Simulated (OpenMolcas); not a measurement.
# Mn³⁺ among point charges: CASSCF and CASPT2 levels and susceptibility

How does a field of 6 point charges split the states of Mn³⁺, and what χT follows?

Program: OpenMolcas 26.06. Level of theory: state-averaged CASSCF and CASPT2, spin-orbit coupling by RASSI with atomic mean-field integrals. These are calculated values, not measurements, unless marked.

### Step 1. The atom as given

* Species: Mn³⁺ (manganese, Z = 25, 22 electrons)
* Basis: ANO-RCC-VTZP [6s5p3d2f1g], 59 functions
* Scalar Hamiltonian: DKH2, point nucleus
* Inactive shells: 1s 2s 2p 3s 3p
* Active space: 4 electrons in 5 orbitals (3d)
* Some configurations of this space: 3d⁴
* Orbitals: optimised for each spin and parity, averaged over all roots

Outer shells as boxes (Hund's rule):

3d4
```
3d [↑ ][↑ ][↑ ][↑ ][  ]
```

The ion sits among 6 point charges of -1 e arranged as an octahedron (Oh), 2.1 Å from the ion.

The work runs as a chain of OpenMolcas steps in one folder; each step below is one input file. Labels, J, g values, rates, χT and fits are worked out afterwards by a script from the matrices that RASSI stores. The input lists half of the charges; inversion (Group=XYZ) makes the rest.

### Step 2. Basis and integrals

Contents of a.inp:

```
&GATEWAY
Coord
1

Mn 0.0 0.0 0.0
Basis=ANO-RCC-VTZP
Group=XYZ
NoMove
AngMom=0.0 0.0 0.0
AMFI
XField
3 Angstrom 0
2.100000 0.000000 0.000000 -1.000000
0.000000 2.100000 0.000000 -1.000000
0.000000 0.000000 2.100000 -1.000000
&SEWARD
```

Run with:

```bash
> OMP_NUM_THREADS=1 MOLCAS_MEM=1689 MOLCAS_PROJECT=a pymolcas a.inp > a.log
```

Standard output:

```text
Basis set label: MN.ANO-RCC...6S5P3D2F1G.

      Electronic valence basis set:
      ------------------
      Associated Effective Charge  25.000000 au
      Associated Actual Charge     25.000000 au
      Nuclear Model: Point charge

      Shell  nPrim  nBasis  Cartesian Spherical Contaminant
         s      21       6        X
         p      15       5        X
         d      10       3                 X
         f       6       2                 X
         g       4       1                 X
                  Relativistic Douglas-Kroll-Hess integrals:
                    - DKH order of Hamiltonian: 2
                    - DKH order of Properties : 0
                  Atomic mean-field integrals
```

### Step 3. Reference wave functions, quintets of even parity, 5 roots

Contents of a.inp:

```
&RASSCF
FileOrb=start.orb
Symmetry=1
Spin=5
nActEl=4 0 0
Inactive=3 6
Ras2=5 0
CIRoot=5 5 1
SDav=5
CIMx=300
Iter=120 100
PrWF=0.3
OrbListing=Nothing
MaxOrb=0
>>> COPY $Project.JobIph JOB001
```

start.orb holds the contracted functions of the basis, ordered by shell, or the orbitals of the step before.

Standard output, shortened:

```text
[...]
      Number of active orbitals                  5
[...]
      Spin quantum number                      2.0
[...]
      Active orbitals                            5   0
[...]
      Number of CSFs                             5
      Number of root(s) required                 5
[...]
      Convergence after  8 iterations
[...]
      Natural orbitals and occupation numbers for root  1
      sym 1:   1.000000   1.000000   0.000000   1.000000   1.000000
      Natural orbitals and occupation numbers for root  2
      sym 1:   1.000000   1.000000  -0.000000   1.000000   1.000000
      Natural orbitals and occupation numbers for root  3
      sym 1:   1.000000   0.000000   1.000000   1.000000   1.000000
::    RASSCF root number  1 Total energy:  -1159.94927192
::    RASSCF root number  2 Total energy:  -1159.94927192
::    RASSCF root number  3 Total energy:  -1159.94308176
::    RASSCF root number  4 Total energy:  -1159.94308176
::    RASSCF root number  5 Total energy:  -1159.94308176
```

### Step 4. CASSCF: triplets of even parity, 45 roots

Contents of a.inp:

```
&RASSCF
FileOrb=start.orb
Symmetry=1
Spin=3
nActEl=4 0 0
Inactive=3 6
Ras2=5 0
CIRoot=45 45 1
SDav=45
CIMx=300
Iter=120 100
PrWF=0.3
OrbListing=Nothing
MaxOrb=0
>>> COPY $Project.JobIph JOB002
```

Run with:

```bash
> OMP_NUM_THREADS=1 MOLCAS_MEM=1689 MOLCAS_PROJECT=a pymolcas a.inp > a.log
```

Standard output, shortened:

```text
[...]
      Number of active orbitals                  5
[...]
      Spin quantum number                      1.0
[...]
      Active orbitals                            5   0
[...]
      Number of CSFs                            45
      Number of root(s) required                45
[...]
      Convergence after  7 iterations
[...]
      Natural orbitals and occupation numbers for root  1
      sym 1:   0.987963   0.991423   0.370222   1.366691   0.283701
      Natural orbitals and occupation numbers for root  2
      sym 1:   0.988418   1.366557   0.278885   0.990827   0.375313
      Natural orbitals and occupation numbers for root  3
      sym 1:   1.367150   0.990443   0.338485   0.989705   0.314217
::    RASSCF root number  1 Total energy:  -1159.84416630
::    RASSCF root number  2 Total energy:  -1159.84416630
::    RASSCF root number  3 Total energy:  -1159.84416630
[...]
::    RASSCF root number 27 Total energy:  -1159.81199961
::    RASSCF root number 28 Total energy:  -1159.80727759
::    RASSCF root number 29 Total energy:  -1159.80727759
::    RASSCF root number 30 Total energy:  -1159.80727759
```

### Step 5. CASSCF: singlets of even parity, 50 roots

Contents of a.inp:

```
&RASSCF
FileOrb=start.orb
Symmetry=1
Spin=1
nActEl=4 0 0
Inactive=3 6
Ras2=5 0
CIRoot=50 50 1
SDav=50
CIMx=300
Iter=120 100
PrWF=0.3
OrbListing=Nothing
MaxOrb=0
>>> COPY $Project.JobIph JOB003
```

Run with:

```bash
> OMP_NUM_THREADS=1 MOLCAS_MEM=1689 MOLCAS_PROJECT=a pymolcas a.inp > a.log
```

Standard output, shortened:

```text
[...]
      Number of active orbitals                  5
[...]
      Spin quantum number                      0.0
[...]
      Active orbitals                            5   0
[...]
      Number of CSFs                            50
      Number of root(s) required                50
[...]
      Convergence after  7 iterations
[...]
      Natural orbitals and occupation numbers for root  1
      sym 1:   1.026477   0.951827   0.276011   1.343473   0.402212
      Natural orbitals and occupation numbers for root  2
      sym 1:   0.871045   1.262691   0.402212   1.188042   0.276011
      Natural orbitals and occupation numbers for root  3
      sym 1:   0.975957   0.608722   1.020184   1.344146   0.050991
::    RASSCF root number  1 Total energy:  -1159.79181578
::    RASSCF root number  2 Total energy:  -1159.79181578
::    RASSCF root number  3 Total energy:  -1159.79139664
[...]
::    RASSCF root number 27 Total energy:  -1159.73321194
::    RASSCF root number 28 Total energy:  -1159.73321194
::    RASSCF root number 29 Total energy:  -1159.70398984
::    RASSCF root number 30 Total energy:  -1159.70398984
```

### Step 6. State interaction with spin-orbit coupling

Contents of a.inp:

```
&RASSI
NrOfJobIphs=3 5 45 50
1 2 3 4 5
1 2 3 4 5 6 7 8 9 10 11 12 13 14 15 16 17 18 19 20 21 22 23 24 25 26 27
28 29 30 31 32 33 34 35 36 37 38 39 40 41 42 43 44 45
1 2 3 4 5 6 7 8 9 10 11 12 13 14 15 16 17 18 19 20 21 22 23 24 25 26 27
28 29 30 31 32 33 34 35 36 37 38 39 40 41 42 43 44 45 46 47 48 49 50
IphNames
JOB001
JOB002
JOB003
EJob
SpinOrbit
DIPRint=1.0
SOCoupling=1000.0
Subsets=2
Property=9
'ANGMOM' 1 'ANGMOM' 2 'ANGMOM' 3 'MLTPL  1' 1 'MLTPL  1' 2 'MLTPL  1' 3
'AMFI' 1 'AMFI' 2 'AMFI' 3
SOProperty=3
'ANGMOM' 1 'ANGMOM' 2 'ANGMOM' 3
```

Standard output, shortened:

```text
SPIN-FREE ENERGIES:
  (Shifted by EMIN (a.u.) =      -1159.9492719219)
 SF State       Relative EMIN(au)   Rel lowest level(eV)    D:o, cm**(-1)      L_eff
     1             0.0000000000        0.0000000000              0.0000         2.0
     2             0.0000000000        0.0000000000              0.0000         2.0
     3             0.0061901622        0.1684428940           1358.5836         2.0
     4             0.0061901622        0.1684428940           1358.5836         2.0
     5             0.0061901622        0.1684428940           1358.5836         2.0
     6             0.1051056197        2.8600696148          23068.0171         4.9
     7             0.1051056197        2.8600696148          23068.0171         4.9
     8             0.1051056197        2.8600696148          23068.0171         4.9
     9             0.1073206818        2.9203445250          23554.1671         5.0
    10             0.1073206818        2.9203445250          23554.1671         5.0
[...]
Eigenvalues of complex Hamiltonian:
   -----------------------------------
  (Shifted by EMIN (a.u.) =      -1159.9492719219)
 SO State       Relative EMIN(au)   Rel lowest level(eV)    D:o, cm**(-1)     J-value
     1            -0.0008565451        0.0000000000              0.0000         1.5
     2            -0.0006322471        0.0061034600             49.2277         1.4
     3            -0.0006322471        0.0061034600             49.2277         1.9
     4            -0.0006322471        0.0061034600             49.2277         1.9
     5            -0.0003923568        0.0126312069            101.8776         1.8
     6            -0.0003923568        0.0126312069            101.8776         2.2
     7            -0.0002289214        0.0170785124            137.7475         2.2
     8            -0.0002289214        0.0170785124            137.7475         2.2
     9            -0.0002289214        0.0170785124            137.7475         2.2
    10            -0.0000480324        0.0220007516            177.4480         2.4
    11             0.0053528965        0.1689675136           1362.8149         1.7
[...]
```

Time for these steps: 23 s (1 thread of Arm Neoverse V1, shared host).

States without spin-orbit coupling:

```csv
state,degeneracy,E (cm-1),free-ion L (%)
5E,2,0,D (100)
5T2,3,1359,D (100)
3T1,3,23068,H (92)
3E,2,23554,H (100)
3T2,3,24359,H (95)
3T1,3,24562,H (87)
3T1,3,26529,P (63)
3A2,1,27001,F (100)
3T2,3,27572,F (92)
3T1,3,28658,F (74)
3A1,1,29364,G (100)
3T1,3,30046,G (94)
3E,2,30128,G (99)
3T2,3,31164,G (97)
1E,2,34558,I (95)
1T2,3,34650,I (90)
1A2,1,35164,I (100)
1T2,3,35960,I (69)
1A1,1,35976,I (75)
1T1,3,36030,I (80)
1T2,3,36914,G (59)
1E,2,37983,G (96)
3E,2,38365,D (100)
1T1,3,38855,G (80)
```

With spin-orbit coupling:

```tsv
E (cm-1)	Degeneracy	Label	2S+1
0.0	1	A1	5
49.2	3	T1	5
101.9	2	E	5
137.7	3	T2	5
177.4	1	A2	5
1363	3	T2	5
1415	3	T1	5
1497	1	A1	5
1668	3	T1	5
1691	2	E	5
1828	3	T2	5
23096	3	T2	3
23143	2	E	3
23290	3	T1	3
23356	1	A1	3
23705	3	T1	3
23735	3	T2	3
24292	1	A1	3
24382	2	E	3
24416	3	T1	3
24552	3	T1	3
24606	3	T2	3
24704	1	A2	3
24922	3	T2	3
```

The table of states holds 24 of 43 computed; the rest, higher up, is left out.

Powder χT (cm³ K/mol): 0.09 at 2 K, 0.23 at 5 K, 0.46 at 10 K, 0.89 at 20 K, 1.59 at 50 K, 2.00 at 100 K, 2.17 at 150 K, 2.27 at 200 K, 2.34 at 250 K, 2.39 at 300 K.

### Step 7. CASPT2: IPEA 0.25, imaginary shift 0.1 (closed shells correlated: 3s 3p)

Contents of a.inp:

```
>>> COPY JOB001 $Project.JobIph
&CASPT2
Multistate=5 1 2 3 4 5
NoMult
Frozen=2 3
IPEA=0.25
Imaginary=0.1
MaxIter=60
WThr=0.0 0.3 0.05
PrWF=0.5
NoMix
>>> COPY JOB002 $Project.JobIph
&CASPT2
Multistate=45 1 2 3 4 5 6 7 8 9 10 11 12 13 14 15 16 17 18 19 20 21 22
23 24 25 26 27 28 29 30 31 32 33 34 35 36 37 38 39 40 41 42 43 44 45
NoMult
Frozen=2 3
IPEA=0.25
Imaginary=0.1
MaxIter=60
WThr=0.0 0.3 0.05
PrWF=0.5
NoMix
>>> COPY JOB003 $Project.JobIph
&CASPT2
Multistate=50 1 2 3 4 5 6 7 8 9 10 11 12 13 14 15 16 17 18 19 20 21 22
23 24 25 26 27 28 29 30 31 32 33 34 35 36 37 38 39 40 41 42 43 44 45 46
47 48 49 50
NoMult
Frozen=2 3
IPEA=0.25
Imaginary=0.1
MaxIter=60
WThr=0.0 0.3 0.05
PrWF=0.5
NoMix
```

Run with:

```bash
> OMP_NUM_THREADS=1 MOLCAS_MEM=1689 MOLCAS_PROJECT=a pymolcas a.inp > a.log
```

Standard output, shortened:

```text
[...]
      Active orbitals                            5   0
[...]
      E2 (Variational):          -0.3682068129
      Total energy:           -1160.3174787348
[...]
::    CASPT2 Root  1     Total energy:  -1160.31747873
::    CASPT2 Root  2     Total energy:  -1160.31754268
[...]
::    CASPT2 Root 27     Total energy:  -1160.12730926
::    CASPT2 Root 28     Total energy:  -1160.12757580
::    CASPT2 Root 29     Total energy:  -1160.10623504
::    CASPT2 Root 30     Total energy:  -1160.10693187
```

This run took 12 s in all on 1 thread of Arm Neoverse V1, shared host.

SS-CASPT2: lowest energy less the reference's lowest, -0.3682 hartree; reference weights 0.940 to 0.957.

States without spin-orbit coupling:

```csv
state,degeneracy,E (cm-1),free-ion L (%)
5E,2,0,D (100)
5T2,3,1295,D (100)
3T1,3,21325,H (92)
3E,2,21478,H (100)
3T1,3,22039,H (87)
3T2,3,22121,H (95)
3T1,3,22423,P (63)
3A2,1,23023,F (100)
3T2,3,23616,F (92)
3A1,1,25480,G (100)
3T1,3,25612,F (74)
3T1,3,26249,G (94)
3E,2,26357,G (99)
3T2,3,27508,G (97)
1E,2,31810,I (95)
1T2,3,31907,I (69)
1T2,3,31955,I (90)
1A2,1,31969,I (100)
3E,2,31971,D (100)
1A1,1,32159,I (75)
1T2,3,32363,G (59)
1T1,3,32447,I (80)
3T2,3,32716,D (100)
1E,2,33203,G (96)
```

With spin-orbit coupling:

```tsv
E (cm-1)	Degeneracy	Label	2S+1
0	1	A1	5
52	3	T1	5
110	2	E	5
150	3	T2	5
190	1	A2	5
1310	3	T2	5
1360	3	T1	5
1450	1	A1	5
1620	3	T1	5
1640	2	E	5
1770	3	T2	5
21310	3	T2	3
21380	1	A1	3
21390	2	E	3
21510	3	T1	3
21640	3	T1	3
21690	3	T2	3
21770	1	A1	3
21950	3	T1	3
22100	2	E	3
22160	1	A1	3
22190	3	T1	3
22310	3	T2	3
22340	3	T1	3
```

Powder χT (cm³ K/mol): 0.09 at 2 K, 0.21 at 5 K, 0.43 at 10 K, 0.83 at 20 K, 1.52 at 50 K, 1.95 at 100 K, 2.12 at 150 K, 2.23 at 200 K, 2.30 at 250 K, 2.37 at 300 K.

### Step 8. The methods side by side

A. CASSCF
B. SS-CASPT2, IPEA 0.25, imaginary shift 0.1 (closed shells correlated: 3s 3p)

```csv
method,ground state,first state of that spin (cm-1),first gap with spin-orbit (cm-1),χT at 300 K
A,5E,5T2 1359,49.2,2.39
B,5E,5T2 1295,52.2,2.37
```

### Step 9. Outcome

| quantity | value |
| --- | --- |
| method | SS-CASPT2, IPEA 0.25, imaginary shift 0.1 (closed shells correlated: 3s 3p) |
| spin-free ground state | 5E, 2-fold in its orbital part |
| first state of the same spin within the active space | 5T2 at 1300 cm⁻¹ |
| lowest level | 1-fold A1 |
| next level | 52.2 cm⁻¹ |
| χT at 300 K | 2.37 cm³ K/mol |
| effective moment at 300 K | 4.35 μB |

Cost by method:

```csv
method,time of its own steps,time with the reference
A. CASSCF,23 s,23 s
"B. SS-CASPT2, IPEA 0.25, imaginary shift 0.1, +3s 3p",12 s,35 s
```

Times are of one thread on a shared host.

The spin-free ground state (5E) comes to 100 % from free-ion D terms and keeps the highest spin of the shell. χT at 300 K is 2.37, against 3.01 cm³ K/mol for the spin alone, so spin-orbit coupling lowers it. An active space of the d shell alone favours high spin; real ions in strong fields can be low spin. CASPT2 does not keep the components of a term degenerate, and the means are used. An orbital doublet at a regular site is open to a Jahn-Teller distortion, which this geometry leaves out. The field of point charges can differ much from that of real complexes. With metal d orbitals alone active, the gaps between spin states are rough; where two lie within a few thousand cm-1, their order is open. This is an electrostatic model: the charges have no orbitals.
